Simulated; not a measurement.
# PrB: a trial structure relaxed, part 3 of 3

Where does this trial cell of PrB go when cell and atoms are let free?

DFT PBE, scalar-relativistic, plane waves, PAW; 4f electrons in the core of a trivalent norm-conserving potential.

## 4. Full relaxation

The end of the coarse run is made exact in the group found at a tolerance of 0.06 Å and reduced to its primitive cell.

The input, input.yaml:

```yaml
crystal:
  lattice:
    - [0.0, 2.9866794355, 2.9866794355]
    - [2.9866794355, 0.0, 2.9866794355]
    - [2.9866794355, 2.9866794355, 0.0]
  atoms:
    - { symbol: Pr, position: [0.0, 0.0, 0.0] }
    - { symbol: B, position: [0.75, 0.75, 0.75] }
basis:
  ecutwfc: 660
kpoints:
  mp_grid: { grid: [16, 16, 16] }
hamiltonian:
  xc: pbe
  pseudopotentials:
    kind: paw
    paw: { Pr: "pseudopotentials/pbe/nc/lanthanide_3plus/Pr.nc.paw" }
scf:
  occupations: { method: gaussian, width: 0.1 }
output:
  forces: true
  stress: true
  eigenvalues: true
relax:
  adjacent_minimum: "off"
  f_tol: 0.01
  max_steps: 80
  cell: { stress_tol: 0.05 }
```

Run with:

```sh
> dft run input.yaml --threads 1 --pin off --max-ram 2560MiB --backend cpu --events-out ev --progress --plain --runs-dir out
```

What it wrote:

```text
Warning: RAYON_NUM_THREADS=1 ignored (pool sized by the plan → 1); use --threads N
Pr: read from a norm-conserving record beside PAW files; such a site has no one-centre terms, and under a hybrid no exact exchange with its core (scaled_semilocal), whatever hamiltonian.pseudopotentials.frozen_core_exchange says
Engine: dft, x86_64-unknown-linux-gnu
Pseudopotentials: kind: paw
Pseudopotential: Pr, nc, valence charge 11, recommended cutoff 653.07327 eV (normal), <dir>
Pseudopotential: B, paw, valence charge 3, recommended cutoff 420 eV (normal), B.paw
Functional definition: PBE
  parameter kappa = 0.804
  parameter beta = 0.06672455060314922
  exchange = pbe_x(kappa = kappa, mu = beta*pi^2/3)
  correlation = pbe_c(beta = beta)
Crystal: 2 atoms, lattice volume = 53.284 Å³
Basis set: ecut = 660 eV, 2085 PW (Γ), exchange–correlation on 72×72×72 points (8 copies of the dense FFT grid, shifted against one another)
Bands: 11, of which v1, the nominal top of the filled ones, is band 7 counted from 1 (6 counted from 0)
Symmetry: 24 space group operations
Space group: F-43m (ITA 216), of the structure as read, at distance tolerance 3.8e-5 Å
k-points: 145 of 4096 (time reversal used)
Non-local potential: Pr, projectors of the file, l = 0: 2, l = 1: 2, l = 2: 2, l = 3: 1
Non-local potential: B, projectors of the file, l = 0: 2, l = 1: 2, l = 2: 1
PAW form: soft (Blöchl's): semilocal exchange-correlation on the pseudo side does not see the compensation charge
PAW one-centre angular grid: B, 110 points (default); XC on 64 Gauss nodes
Initial density: superposition of atomic densities (chi_scale 0.1, normalization cell, long waves kept (reshape's long-wave potential 0.00 eV rms))
Initial wavefunctions: pseudopotential atomic-orbital guess
Functional: x = pbe(κ = 0.804, μ = 0.2195149727645171), c = pbe(β = 0.06672455060314922)
SCF iter   1: F=—  HF=-1157.031864 eV  |F-HF|=—  |Δ(HF+E_count)|=         —  Δρ=3.59e-2  dr2=1.56e0  ethr=3.10e-3  ⟨swp⟩=5.0  Hψ=8505  notcnv=0
preconditioner: auto → Kerker (q_TF=auto, 2.183 Å⁻¹)  [metal: Δε(μ)=0.006 eV  Ē_g=12.718 eV  σ=0.100 eV  W_gap=0.04  n_scr=14 (ndim 8)  ℏωp=17.6 eV  f_vac=0.000  D(μ)=3.09/eV (n_scr^D=26)]
SCF iter   2: F=—  HF=-1156.685710 eV  |F-HF|=—  |Δ(HF+E_count)|=   3.46e-1  Δρ=1.65e-2  dr2=3.27e-1  ethr=3.10e-3  ⟨swp⟩=2.3  Hψ=3366  notcnv=0  defer=14
SCF iter   3: F=—  HF=-1156.618795 eV  |F-HF|=—  |Δ(HF+E_count)|=   6.69e-2  Δρ=5.66e-3  dr2=3.24e-2  ethr=2.33e-3  ⟨swp⟩=2.0  Hψ=2421  notcnv=0  defer=16
SCF iter   4: F=—  HF=-1156.616647 eV  |F-HF|=—  |Δ(HF+E_count)|=   2.15e-3  Δρ=1.11e-3  dr2=7.93e-4  ethr=2.31e-4  ⟨swp⟩=2.5  Hψ=2465  notcnv=0  defer=21
SCF iter   5: F=—  HF=-1156.617173 eV  |F-HF|=—  |Δ(HF+E_count)|=   5.27e-4  Δρ=2.54e-4  dr2=3.19e-5  ethr=5.66e-6  ⟨swp⟩=2.6  Hψ=2553  notcnv=0  defer=21
SCF iter   6: F=—  HF=-1156.617204 eV  |F-HF|=—  |Δ(HF+E_count)|=   3.08e-5  Δρ=4.80e-5  dr2=1.66e-6  ethr=2.28e-7  ⟨swp⟩=2.2  Hψ=2195  notcnv=0  defer=20
SCF iter   7: F=—  HF=-1156.617205 eV  |F-HF|=—  |Δ(HF+E_count)|=   1.40e-6  Δρ=1.39e-5  dr2=1.96e-7  ethr=1.19e-8  ⟨swp⟩=2.2  Hψ=2226  notcnv=0  defer=20
SCF iter   8: F=-1156.617205 eV  HF=-1156.617205 eV  |F-HF|=3.18e-9  |Δ(HF+E_count)|=   5.38e-8  Δρ=2.80e-6  dr2=5.39e-9  ethr=7.14e-10  ⟨swp⟩=5.6  Hψ=7347  notcnv=0
SCF 1 converged in 8 iterations: F = -1156.617205 eV  dr2 = 5.39e-9
relax step   1: F+E_penalty+E_count = -1156.61720549 eV  Δ(F+E_penalty+E_count) = +0.000e0 eV  max|allowed force component| = 1.342e-16 eV/Å  Δτ_max = 0.0000 Å  P = +0.150 GPa  Ω = 53.284 Å³  (8 SCF iters, dr2 threshold 1.00e-7 eV, accepted)
Crystal: 2 atoms, lattice volume = 53.587 Å³
Initial density: handed on by an earlier stage of this run
Initial wavefunctions: those handed on with the density
iter 1 solved again at ethr=1.42e-6 eV; its pass at ethr=3.10e-3 eV (dr2=1.99e-4 eV) is discarded
SCF iter   1: F=—  HF=-1156.617250 eV  |F-HF|=—  |Δ(HF+E_count)|=         —  Δρ=3.32e-4  dr2=1.21e-4  ethr=1.42e-6  ⟨swp⟩=2.3  Hψ=11839  notcnv=0
preconditioner: auto → Kerker (q_TF=auto, 2.181 Å⁻¹)  [metal: Δε(μ)=0.005 eV  Ē_g=5.005 eV  σ=0.100 eV  W_gap=0.03  n_scr=14 (ndim 8)  ℏωp=12.4 eV  f_vac=0.000  D(μ)=2.68/eV (n_scr^D=26)]
SCF iter   2: F=—  HF=-1156.617225 eV  |F-HF|=—  |Δ(HF+E_count)|=   2.47e-5  Δρ=1.56e-4  dr2=2.79e-5  ethr=8.62e-7  ⟨swp⟩=1.7  Hψ=1839  notcnv=0
SCF iter   3: F=—  HF=-1156.617223 eV  |F-HF|=—  |Δ(HF+E_count)|=   2.44e-6  Δρ=4.68e-5  dr2=2.12e-6  ethr=1.99e-7  ⟨swp⟩=2.0  Hψ=2041  notcnv=0
SCF iter   4: F=—  HF=-1156.617223 eV  |F-HF|=—  |Δ(HF+E_count)|=   4.11e-7  Δρ=1.81e-5  dr2=3.26e-7  ethr=1.52e-8  ⟨swp⟩=2.9  Hψ=2579  notcnv=0
SCF iter   5: F=-1156.617223 eV  HF=-1156.617223 eV  |F-HF|=2.28e-9  |Δ(HF+E_count)|=   6.74e-8  Δρ=3.62e-6  dr2=9.74e-9  ethr=4.03e-10  ⟨swp⟩=6.0  Hψ=8234  notcnv=0
SCF 2 converged in 5 iterations: F = -1156.617223 eV  dr2 = 9.74e-9
relax step   2: F+E_penalty+E_count = -1156.61722316 eV  Δ(F+E_penalty+E_count) = -1.767e-5 eV  max|allowed force component| = 3.816e-17 eV/Å  Δτ_max = 0.0000 Å  P = -0.125 GPa  Ω = 53.587 Å³  energy of the carried Pulay correction = -5.595e-6 eV  (5 SCF iters, dr2 threshold 5.64e-8 eV, accepted)
Crystal: 2 atoms, lattice volume = 53.449 Å³
iter 1 solved again at ethr=2.93e-7 eV; its pass at ethr=3.10e-3 eV (dr2=4.10e-5 eV) is discarded
SCF iter   1: F=—  HF=-1156.617285 eV  |F-HF|=—  |Δ(HF+E_count)|=         —  Δρ=1.53e-4  dr2=2.56e-5  ethr=2.93e-7  ⟨swp⟩=2.3  Hψ=11829  notcnv=0
preconditioner: auto → Kerker (q_TF=auto, 2.182 Å⁻¹)  [metal: Δε(μ)=0.003 eV  Ē_g=5.016 eV  σ=0.100 eV  W_gap=0.02  n_scr=14 (ndim 8)  ℏωp=12.4 eV  f_vac=0.000  D(μ)=2.67/eV (n_scr^D=26)]
SCF iter   2: F=—  HF=-1156.617280 eV  |F-HF|=—  |Δ(HF+E_count)|=   4.45e-6  Δρ=7.18e-5  dr2=5.82e-6  ethr=1.83e-7  ⟨swp⟩=1.7  Hψ=1844  notcnv=0
SCF iter   3: F=—  HF=-1156.617279 eV  |F-HF|=—  |Δ(HF+E_count)|=   7.52e-7  Δρ=2.11e-5  dr2=4.24e-7  ethr=4.16e-8  ⟨swp⟩=2.0  Hψ=2041  notcnv=0
SCF iter   4: F=—  HF=-1156.617279 eV  |F-HF|=—  |Δ(HF+E_count)|=   7.60e-8  Δρ=8.31e-6  dr2=6.89e-8  ethr=3.03e-9  ⟨swp⟩=2.9  Hψ=2628  notcnv=0
SCF iter   5: F=-1156.617279 eV  HF=-1156.617279 eV  |F-HF|=3.10e-10  |Δ(HF+E_count)|=   1.39e-8  Δρ=1.66e-6  dr2=1.98e-9  ethr=2.77e-10  ⟨swp⟩=5.0  Hψ=5427  notcnv=0
SCF 3 converged in 5 iterations: F = -1156.617279 eV  dr2 = 1.98e-9
relax step   3: F+E_penalty+E_count = -1156.61727945 eV  Δ(F+E_penalty+E_count) = -5.630e-5 eV  max|allowed force component| = 3.585e-17 eV/Å  Δτ_max = 0.0000 Å  P = -0.000 GPa  Ω = 53.449 Å³  energy of the carried Pulay correction = -3.054e-6 eV  (5 SCF iters, dr2 threshold 3.88e-8 eV, accepted)
Initial wavefunctions: pseudopotential atomic-orbital guess (no wavefunctions were taken with the density)
iter 1 solved again at ethr=5.74e-8 eV; its pass at ethr=3.10e-3 eV (dr2=8.03e-6 eV) is discarded
SCF iter   1: F=—  HF=-1156.617282 eV  |F-HF|=—  |Δ(HF+E_count)|=         —  Δρ=2.00e-6  dr2=2.39e-9  ethr=5.74e-8  ⟨swp⟩=4.0  Hψ=13951  notcnv=0
preconditioner: auto → Kerker (q_TF=auto, 2.182 Å⁻¹)  [metal: Δε(μ)=0.003 eV  Ē_g=5.015 eV  σ=0.100 eV  W_gap=0.02  n_scr=14 (ndim 8)  ℏωp=12.4 eV  f_vac=0.000  D(μ)=2.67/eV (n_scr^D=26)]
SCF iter   2: F=—  HF=-1156.617282 eV  |F-HF|=—  |Δ(HF+E_count)|=   4.24e-7  Δρ=9.86e-7  dr2=4.23e-10  ethr=1.70e-11  ⟨swp⟩=3.1  Hψ=3196  notcnv=0
SCF iter   3: F=—  HF=-1156.617282 eV  |F-HF|=—  |Δ(HF+E_count)|=   1.29e-9  Δρ=3.96e-7  dr2=9.86e-11  ethr=3.02e-12  ⟨swp⟩=2.3  Hψ=2042  notcnv=0
SCF iter   4: F=-1156.617282 eV  HF=-1156.617282 eV  |F-HF|=6.59e-12  |Δ(HF+E_count)|=  1.46e-10  Δρ=9.32e-8  dr2=8.59e-12  ethr=1.00e-12  ⟨swp⟩=5.7  Hψ=9020  notcnv=0
SCF 4 converged in 4 iterations: F = -1156.617282 eV  dr2 = 8.59e-12
relax step   4: F+E_penalty+E_count = -1156.61728230 eV  Δ(F+E_penalty+E_count) = -2.842e-6 eV  max|allowed force component| = 2.776e-17 eV/Å  Δτ_max = 0.0000 Å  P = -0.000 GPa  Ω = 53.449 Å³  stress off target by 4.38e-4 GPa  SCF on the basis re-selected at this cell (its energy is not comparable with the rows above)  (4 SCF iters)
basis re-selected at this cell: Δ(F+E_penalty+E_count) = -2.842e-6 eV, ΔP = -0.000 GPa vs the last step (what re-selecting the basis moved, of the pressure what is left beyond the Pulay correction that the steps carried, after the strain that the cell walked since its last selection, with what the two solves' SCF thresholds leave and, on support functions, any second-order correction that the steps lacked; it is no measure of the basis error at this ecutwfc). This SCF's stress stands 4.38e-4 GPa from its target on what of the cell is left free (relax.cell.stress_tol is 5.00e-2 GPa) and its largest allowed force component is 2.78e-17 eV/Å (relax.f_tol is 1.00e-2 eV/Å): within both
SCF converged after 4 iterations
Free energy (F): -1156.617282 eV
Harris-Foulkes:  -1156.617282 eV  (|F-HF|=6.59e-12)
Internal energy: -1156.603929 eV  (E = F + TS)
E sigma→0 (E₀):  -1156.610605 eV
Entropy (-TS):   -0.013354 eV (-6.677 meV/atom)
Fermi energy:    6.993681 eV
--- Per-component energies (eV) ---
  E_band       = -89.710706
  E_kinetic    = 274.760261
  E_local      = -541.366979  (includes V_loc(G=0)·N_el)
  E_nonlocal   = 76.816820
  E_hartree    = 155.709938
  E_xc         = -262.572589
  E_vxc        = -208.697411  (∫ρ·V_xc dr)
  E_paw        = -78.551481  (= ΣΔE_a)
  E_vpaw       = -2.643256  (= ΣTr[D̂ρ^β])
  E_aug_tail   = -0.000000  (compensation charges beyond the density's cutoff)
  E_ewald      = -781.399898
  E_smearing   = -0.013354  (= −TS)
  E_closure    = -0.000000  (closes the sum)
  Σ components = -1156.617282   (vs F -1156.617282, Δ=0.00e0)
--- Forces (eV/Å), atoms counted from 1 ---
  atom   1  Pr     0.00000000     0.00000000    -0.00000000
  atom   2  B      0.00000000     0.00000000     0.00000000
  max |Σ_I F_I| component: 7.40e-17 eV/Å
--- Stress (GPa, compression-positive) ---
       -0.000438      -0.000000      -0.000000
       -0.000000      -0.000438      -0.000000
       -0.000000      -0.000000      -0.000438
  P = ⅓ Tr σ = -0.0004 GPa (-0.004 kbar)
--- Band table (eV; the first three rows and the last of 145) ---
  k-point 0: bands = ["-28.3896", "-10.2309", "-10.2309", "-10.2309", "0.9636", "6.2655", "6.2655", "6.2655", "10.5809", "10.5809", "10.7198"]
  k-point 1: bands = ["-28.3885", "-10.2485", "-10.2333", "-10.2333", "1.0124", "6.2158", "6.2934", "6.2934", "10.5337", "10.5337", "10.8558"]
  k-point 2: bands = ["-28.3853", "-10.2982", "-10.2400", "-10.2400", "1.1495", "6.1009", "6.3703", "6.3703", "10.4278", "10.4278", "11.2113"]
  k-point 144: bands = ["-28.3505", "-10.5636", "-10.4802", "-10.3923", "2.4813", "6.0718", "6.9932", "8.0389", "8.6857", "10.6127", "11.9527"]
--- Relaxed structure (3 steps of the walk, 3 accepted, 1 SCFs on fresh bases) ---
  F+E_penalty+E_count = -1156.61728230 eV   max|allowed force component| = 2.776e-17 eV/Å   (the final SCF, on the basis selected at the relaxed cell)
  cell:  # Å, volume = 53.4489 Å³
    - [-2.2929174148030154e-34, 2.989759691990006, 2.989759691990006]
    - [2.989759691990006, 5.069895172731111e-33, 2.989759691990006]
    - [2.989759691990006, 2.989759691990006, 5.197279473553501e-33]
  atoms:
    - { symbol: Pr, position: [7.872419938429481e-34, -1.362224200950084e-33, -1.1311565850098331e-33] }
    - { symbol: B, position: [0.7499999999999999, 0.7499999999999999, 0.7499999999999999] }
```

It took 2.7 min on 1 thread of Intel Xeon at 2.50GHz (Skylake/Cascade Lake), shared host; peak memory 0.53 GiB.

Step by step:

```
step  E - E(step 1) (eV/cell)  largest force component (eV/Å)  pressure (GPa)  volume (Å³)
   1                   0.0000                          0.0000            0.15        53.28
   2                   0.0000                          0.0000           -0.12        53.59
   3                  -0.0001                          0.0000            0.00        53.45
   4                  -0.0001                          0.0000            0.00        53.45
```

Step 1 is the start. Step 4 repeats the geometry before it on a plane-wave basis chosen anew for that cell, so its energy need not be comparable with the rows above.

Lengths and angles in the start's conventional setting:

|  | before | after | change |
| --- | --- | --- | --- |
| a (Å) | 5.973 | 5.980 | +0.1 % |
| b (Å) | 5.973 | 5.980 | +0.1 % |
| c (Å) | 5.973 | 5.980 | +0.1 % |
| volume (Å³/atom) | 26.64 | 26.72 | +0.3 % |
| shortest distance (Å) | 2.587 | 2.589 | +0.1 % |
| space group (0.01 Å) | F-43m | F-43m | same |

The run keeps the 24 symmetry operations of the start, so it could not have lowered the symmetry.

## 5. Changing settings: ecutrho_ratio 12, ecutwfc left out

The input, input.yaml:

```yaml
crystal:
  lattice:
    - [0.0, 2.989759692, 2.989759692]
    - [2.989759692, 0.0, 2.989759692]
    - [2.989759692, 2.989759692, 0.0]
  atoms:
    - { symbol: Pr, position: [0.0, 0.0, 0.0] }
    - { symbol: B, position: [0.75, 0.75, 0.75] }
basis:
  ecutrho_ratio: 12
kpoints:
  mp_grid: { grid: [16, 16, 16] }
hamiltonian:
  xc: pbe
  pseudopotentials:
    kind: paw
    paw: { Pr: "pseudopotentials/pbe/nc/lanthanide_3plus/Pr.nc.paw" }
scf:
  occupations: { method: gaussian, width: 0.1 }
output:
  forces: true
  eigenvalues: true
  stress: true
```

Run with:

```sh
> dft run input.yaml --threads 1 --pin off --max-ram 2560MiB --backend cpu --events-out ev --progress --plain --runs-dir out
```

What it wrote, shortened:

```text
Warning: RAYON_NUM_THREADS=1 ignored (pool sized by the plan → 1); use --threads N
Pr: read from a norm-conserving record beside PAW files; such a site has no one-centre terms, and under a hybrid no exact exchange with its core (scaled_semilocal), whatever hamiltonian.pseudopotentials.frozen_core_exchange says
[...]
[... 2 set-up lines as earlier in the session ...]
[...]
  atom   1  Pr    -0.00000000     0.00000000    -0.00000000
  atom   2  B      0.00000000    -0.00000000    -0.00000000
[...]
--- Stress (GPa, compression-positive) ---
       -0.000406       0.000000      -0.000000
        0.000000      -0.000406       0.000000
       -0.000000       0.000000      -0.000406
  P = ⅓ Tr σ = -0.0004 GPa (-0.004 kbar)
--- Band table (eV; the first three rows and the last of 145) ---
  k-point 0: bands = ["-28.3896", "-10.2308", "-10.2308", "-10.2308", "0.9636", "6.2655", "6.2655", "6.2655", "10.5810", "10.5810", "10.7198"]
[...]
```

Run time: 23 s. Hardware: 1 thread of Intel Xeon at 2.50GHz (Skylake/Cascade Lake), shared host; peak memory 0.65 GiB.

```
    run     ending  energy change  pressure (GPa)  gap (eV)  force (eV/Å)  cycles     time
 step 4  converged              0             0.0      0.00          0.00       -  2.7 min
variant  converged   0.0 meV/atom             0.0      0.00          0.00       8     23 s
```

Changing the numerical grids and cutoff leaves the energy as it was (0.0 meV/atom).

## 6. Summary of results

What follows sums up all 3 parts. Changes of volume or cell count from the first structure of part 1.

| quantity | value |
| --- | --- |
| symmetry at the end (tolerance 0.05 Å) | space group F-43m (No. 216) |
| conventional cell | a = 5.980 Å, b = 5.980 Å, c = 5.980 Å, α = 90.00°, β = 90.00°, γ = 90.00° |
| volume | 26.72 Å³/atom |
| energy over the elements | +0.93 eV/atom |
| gap on the mesh | none (metal) |

**Reading.** The space group F-43m (No. 216) is kept, and the volume per atom grows by 72.0 % from the first guess. With a positive formation energy it can't be a ground state. No finished test with a distortion of lower symmetry is shown, so the end may be a saddle point. The runs treat Pr without spin-orbit coupling. The lanthanide's 4f electrons sit in the core of its potential, so it is trivalent by construction and shows no f bands or moments.

